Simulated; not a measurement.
# C: energy and stress against strain

This session takes C and sets out to see how energy and stress answer to the strain pattern (0, 0, 0, 1, 0, 0).

Method: DFT LDA, scalar-relativistic, plane waves, PAW.

## (1) Starting point

Symmetry: Fd-3m, No. 227, cubic system. The conventional cell has a = 3.567 Å, b = 3.567 Å, c = 3.567 Å, α = 90.00°, β = 90.00°, γ = 90.00°. Around C (site symmetry -43m) lie 4 C at 1.54 Å.

As a file:

```xyz
2
Lattice="0.0000 1.7834 1.7834 1.7834 0.0000 1.7834 1.7834 1.7834 0.0000" Properties=species:S:1:pos:R:3 pbc="T T T"
C     1.7834    1.7834    1.7834
C     2.6751    2.6751    2.6751
```

Source of the structure: the Crystallography Open Database.

## (2) A first look at the start

File input.yaml:

```yaml
crystal:
  lattice:
    - [0.0, 1.7834, 1.7834]
    - [1.7834, 0.0, 1.7834]
    - [1.7834, 1.7834, 0.0]
  atoms:
    - { symbol: C, position: [0.5, 0.5, 0.5] }
    - { symbol: C, position: [0.75, 0.75, 0.75] }
basis:
  ecutwfc: 420
kpoints:
  mp_grid: { grid: [8, 8, 8] }
hamiltonian:
  xc: lda
scf:
  occupations: { method: gaussian, width: 0.1 }
output:
  forces: true
  stress: true
  eigenvalues: true
```

Launch:

```sh
dft run input.yaml --threads 1 --pin off --max-ram 2560MiB --backend cpu --events-out ev --progress --plain --runs-dir out
```

Standard output:

```text
[... 28 lines left out ...]
SCF 1 converged in 6 iterations: F = -485.970454 eV  dr2 = 1.05e-11
SCF converged after 6 iterations
Free energy (F): -485.970454 eV
Harris-Foulkes:  -485.970454 eV  (|F-HF|=2.33e-12)
Internal energy: -485.970454 eV  (E = F + TS)
E sigma→0 (E₀):  -485.970454 eV
Fermi energy:    15.112899 eV
--- Per-component energies (eV) ---
  E_band       = 33.221703
  E_kinetic    = 184.437634
  E_local      = -124.342443  (includes V_loc(G=0)·N_el)
  E_nonlocal   = 55.371716
  E_hartree    = 26.561167
  E_xc         = -96.665285
  E_vxc        = -120.323515  (∫ρ·V_xc dr)
  E_paw        = -183.503418  (= ΣΔE_a)
  E_vpaw       = -15.044032  (= ΣTr[D̂ρ^β])
  E_aug_tail   = 0.000021  (compensation charges beyond the density's cutoff)
  E_ewald      = -347.955510
  E_core_change = 0.125665  (= ΣΔE_core)
  E_smearing   = -0.000000  (= −TS)
  E_closure    = 0.000000  (closes the sum)
  Σ components = -485.970454   (vs F -485.970454, Δ=0.00e0)
--- Forces (eV/Å), atoms counted from 1 ---
  atom   1  C      0.00000000     0.00000000     0.00000000
  atom   2  C      0.00000000    -0.00000000     0.00000000
  max |Σ_I F_I| component: 9.25e-17 eV/Å
--- Stress (GPa, compression-positive) ---
      -13.104716      -0.000000       0.000000
        0.000000     -13.104716       0.000000
       -0.000000       0.000000     -13.104716
  P = ⅓ Tr σ = -13.1047 GPa (-131.047 kbar)
--- Band table (eV; the first three rows and the last of 29) ---
  k-point 0: bands = ["-8.2653", "13.0616", "13.0616", "13.0616", "18.6007", "18.6007", "18.6007", "26.5579"]
  k-point 1: bands = ["-7.8337", "10.6687", "12.4093", "12.4093", "19.4540", "19.4540", "19.8994", "26.8555"]
  k-point 2: bands = ["-6.5512", "6.5220", "11.3157", "11.3157", "20.7848", "20.7848", "21.2421", "27.6097"]
  k-point 28: bands = ["1.2753", "1.2753", "4.6969", "4.6969", "23.5058", "23.5058", "25.3730", "25.3730"]
```

It took 0.66 s on 1 thread of AMD EPYC 7R43 (Zen 3), shared host; peak memory 0.3 GiB.

The cell is taken as given, not relaxed at this level.

## (3) The undisturbed cell

input.yaml: that of step 2 with these lines changed.

```diff
@@ -11,3 +11,3 @@
 kpoints:
-  mp_grid: { grid: [8, 8, 8] }
+  mp_grid: { grid: [12, 12, 12] }
 hamiltonian:
@@ -15,3 +15,3 @@
 scf:
-  occupations: { method: gaussian, width: 0.1 }
+  occupations: { method: cold, width: 0.4 }
 output:
```

Launch:

```sh
dft run input.yaml --threads 1 --pin off --max-ram 2560MiB --backend cpu --events-out ev --progress --plain --runs-dir out
```

Standard output (excerpt; [...] marks lines left out):

```text
Warning: RAYON_NUM_THREADS=1 ignored (pool sized by the plan → 1); use --threads N
[...]
Pseudopotentials: kind: paw
Pseudopotential: C, paw, valence charge 4, recommended cutoff 420 eV (normal), C.paw
Functional definition: SPW92
[...]
Crystal: 2 atoms, lattice volume = 11.344 Å³
Basis set: ecut = 420 eV, 229 PW (Γ)
Bands: 8, of which v1, the nominal top of the filled ones, is band 4 counted from 1 (3 counted from 0)
Symmetry: 48 space group operations
Space group: Fd-3m (ITA 227), of the structure as read, at distance tolerance 2.2e-5 Å
k-points: 72 of 1728
[...]
SCF iter   1: F=—  HF=-485.972087 eV  |F-HF|=—  |Δ(HF+E_count)|=         —  Δρ=7.12e-3  dr2=1.98e-3  ethr=1.77e-3  ⟨swp⟩=5.0  Hψ=3765  notcnv=0
[...]
SCF iter   5: F=-485.971440 eV  HF=-485.971440 eV  |F-HF|=1.35e-10  |Δ(HF+E_count)|=  5.67e-10  S|Δr|=    0.00e0  Δρ=2.76e-6  dr2=3.32e-10  ethr=7.80e-11  ⟨swp⟩=2.0  Hψ=1642  notcnv=0
[...]
Free energy (F): -485.971440 eV
[...]
E sigma→0 (E₀):  -485.971440 eV
Fermi energy:    15.384416 eV
Step filling:    the computed levels leave a gap of 4.1268 eV = 10.3 smearing widths at the electron count; against every level under it full and every level over it empty, smearing changes F+E_penalty+E_count by +1.41e-14 meV and its σ→0 estimate by -1.13e-12 meV
[...]
--- Forces (eV/Å), atoms counted from 1 ---
  atom   1  C      0.00000000     0.00000000     0.00000000
  atom   2  C      0.00000000     0.00000000     0.00000000
[...]
--- Stress (GPa, compression-positive) ---
      -13.113421      -0.000000      -0.000000
       -0.000000     -13.113421      -0.000000
       -0.000000       0.000000     -13.113421
  P = ⅓ Tr σ = -13.1134 GPa (-131.134 kbar)
--- Band table (eV; the first three rows and the last of 72) ---
  k-point 0: bands = ["-8.2655", "13.0612", "13.0612", "13.0612", "18.6004", "18.6004", "18.6004", "26.5576"]
[...]
```

It took 1.2 s on 1 thread of AMD EPYC 7R43 (Zen 3), shared host; peak memory 0.31 GiB.

Reference values: F = -485.9714 eV; pressure -13.11 GPa; largest force 0.000 eV/Å; gap on the mesh 4.13 eV.

## (4) The scan: energy and stress against strain

The cell is strained by ε times the Voigt pattern (0, 0, 0, 1, 0, 0) (xx, yy, zz, yz, xz, xy; engineering shear), with fractional coordinates fixed (clamped ions). The stress on the pattern is the sum of the stress components weighted by it, tension positive.

## (5) ε = -0.1000

input.yaml: that of step 3 with these lines changed.

```diff
@@ -2,5 +2,5 @@
   lattice:
-    - [0.0, 1.7834, 1.7834]
-    - [1.7834, 0.0, 1.7834]
-    - [1.7834, 1.7834, 0.0]
+    - [0.0, 1.69423, 1.69423]
+    - [1.7834, -0.08917, 1.7834]
+    - [1.7834, 1.7834, -0.08917]
   atoms:
```

Launch:

```sh
dft run input.yaml --threads 1 --pin off --max-ram 2560MiB --backend cpu --events-out ev --progress --plain --runs-dir out
```

Standard output (excerpt; [...] marks lines left out):

```text
Warning: RAYON_NUM_THREADS=1 ignored (pool sized by the plan → 1); use --threads N
[...]
Pseudopotentials: kind: paw
Pseudopotential: C, paw, valence charge 4, recommended cutoff 420 eV (normal), C.paw
Functional definition: SPW92
[...]
Crystal: 2 atoms, lattice volume = 11.316 Å³
Basis set: ecut = 420 eV, 217 PW (Γ)
Bands: 8, of which v1, the nominal top of the filled ones, is band 4 counted from 1 (3 counted from 0)
Symmetry: 8 space group operations
Space group: Imma (ITA 74), of the structure as read, at distance tolerance 2.2e-5 Å
k-points: 280 of 1728
[...]
SCF iter   1: F=—  HF=-485.775764 eV  |F-HF|=—  |Δ(HF+E_count)|=         —  Δρ=7.58e-3  dr2=2.51e-3  ethr=1.77e-3  ⟨swp⟩=5.1  Hψ=14762  notcnv=0
[...]
SCF iter   5: F=-485.774963 eV  HF=-485.774963 eV  |F-HF|=3.58e-9  |Δ(HF+E_count)|=   8.03e-9  S|Δr|=  1.41e-10  Δρ=7.69e-6  dr2=6.08e-9  ethr=7.64e-10  ⟨swp⟩=2.0  Hψ=7799  notcnv=0
[...]
Free energy (F): -485.774963 eV
F+E_penalty+E_count: -485.774963 eV  (lagrangian_ev)
[...]
E sigma→0 (E₀):  -485.774963 eV
Fermi energy:    14.857969 eV
Step filling:    the computed levels leave a gap of 2.7987 eV = 7.0 smearing widths at the electron count; against every level under it full and every level over it empty, smearing changes F+E_penalty+E_count by +7.76e-9 meV and its σ→0 estimate by -5.50e-7 meV
[...]
--- Forces (eV/Å), atoms counted from 1 ---
  atom   1  C     -0.26595473    -0.00000000     0.00000000
  atom   2  C      0.26595473     0.00000000    -0.00000000
[...]
--- Stress (GPa, compression-positive) ---
      -11.712123       0.000000      -0.000000
        0.000000      -5.920040      56.210901
       -0.000000      56.210901      -5.920040
  P = ⅓ Tr σ = -7.8507 GPa (-78.507 kbar)
--- Band table (eV; the first three rows and the last of 280) ---
  k-point 0: bands = ["-8.2873", "12.9163", "13.1259", "13.1825", "17.1684", "18.1413", "20.2293", "27.3208"]
[...]
```

It took 3.2 s on 1 thread of AMD EPYC 7R43 (Zen 3), shared host; peak memory 0.34 GiB.

## (6) At ε = 0.0750

input.yaml: that of step 5 with these lines changed.

```diff
@@ -2,5 +2,5 @@
   lattice:
-    - [0.0, 1.69423, 1.69423]
-    - [1.7834, -0.08917, 1.7834]
-    - [1.7834, 1.7834, -0.08917]
+    - [0.0, 1.8502775, 1.8502775]
+    - [1.7834, 0.0668775, 1.7834]
+    - [1.7834, 1.7834, 0.0668775]
   atoms:
```

Launch:

```sh
dft run input.yaml --threads 1 --pin off --max-ram 2560MiB --backend cpu --events-out ev --progress --plain --runs-dir out
```

Standard output (excerpt; [...] marks lines left out):

```text
[...]
SCF converged after 5 iterations
Stability not checked: this state was not tested for a lower state beside it, because cold or Methfessel-Paxton smearing, or corrected tetrahedra, fill the levels in a way that the test cannot read (fill_not_monotonic; see scf.lower_state_search)
Free energy (F): -485.861302 eV
F+E_penalty+E_count: -485.861302 eV  (lagrangian_ev)
[...]
E sigma→0 (E₀):  -485.861302 eV
Fermi energy:    15.041842 eV
Step filling:    the computed levels leave a gap of 3.2649 eV = 8.2 smearing widths at the electron count; against every level under it full and every level over it empty, smearing changes F+E_penalty+E_count by +6.94e-11 meV and its σ→0 estimate by -7.14e-9 meV
[...]
--- Forces (eV/Å), atoms counted from 1 ---
  atom   1  C      0.19383379    -0.00000000     0.00000000
  atom   2  C     -0.19383379     0.00000000    -0.00000000
[...]
--- Stress (GPa, compression-positive) ---
      -12.332899      -0.000000      -0.000000
       -0.000000      -9.075154     -41.985461
       -0.000000     -41.985461      -9.075154
  P = ⅓ Tr σ = -10.1611 GPa (-101.611 kbar)
--- Band table (eV; the first three rows and the last of 280) ---
  k-point 0: bands = ["-8.2777", "12.9770", "13.0952", "13.1305", "17.5102", "18.3320", "19.8017", "26.9958"]
[...]
```

Wall time 3.5 s (1 thread of AMD EPYC 7R43 (Zen 3), shared host); peak memory 0.34 GiB.

## (7) ε = -0.0500

input.yaml: that of step 6 with these lines changed.

```diff
@@ -2,5 +2,5 @@
   lattice:
-    - [0.0, 1.8502775, 1.8502775]
-    - [1.7834, 0.0668775, 1.7834]
-    - [1.7834, 1.7834, 0.0668775]
+    - [0.0, 1.738815, 1.738815]
+    - [1.7834, -0.044585, 1.7834]
+    - [1.7834, 1.7834, -0.044585]
   atoms:
```

Launch:

```sh
dft run input.yaml --threads 1 --pin off --max-ram 2560MiB --backend cpu --events-out ev --progress --plain --runs-dir out
```

Standard output (excerpt; [...] marks lines left out):

```text
[...]
SCF converged after 5 iterations
Stability not checked: this state was not tested for a lower state beside it, because cold or Methfessel-Paxton smearing, or corrected tetrahedra, fill the levels in a way that the test cannot read (fill_not_monotonic; see scf.lower_state_search)
Free energy (F): -485.922549 eV
[...]
E sigma→0 (E₀):  -485.922549 eV
Fermi energy:    15.232983 eV
Step filling:    the computed levels leave a gap of 3.7372 eV = 9.3 smearing widths at the electron count; against every level under it full and every level over it empty, smearing changes F+E_penalty+E_count by +5.55e-13 meV and its σ→0 estimate by -6.01e-11 meV
[...]
--- Forces (eV/Å), atoms counted from 1 ---
  atom   1  C     -0.12645936     0.00000000    -0.00000000
  atom   2  C      0.12645936     0.00000000     0.00000000
[...]
--- Stress (GPa, compression-positive) ---
      -12.771790      -0.000000      -0.000000
       -0.000000     -11.323503      27.900295
       -0.000000      27.900295     -11.323503
  P = ⅓ Tr σ = -11.8063 GPa (-118.063 kbar)
--- Band table (eV; the first three rows and the last of 280) ---
  k-point 0: bands = ["-8.2709", "13.0223", "13.0731", "13.0943", "17.8626", "18.4779", "19.3890", "26.7557"]
[...]
```

Wall time 2.2 s (1 thread of AMD EPYC 7R43 (Zen 3), shared host); peak memory 0.34 GiB.

(Part 1 of 2 ends here.)
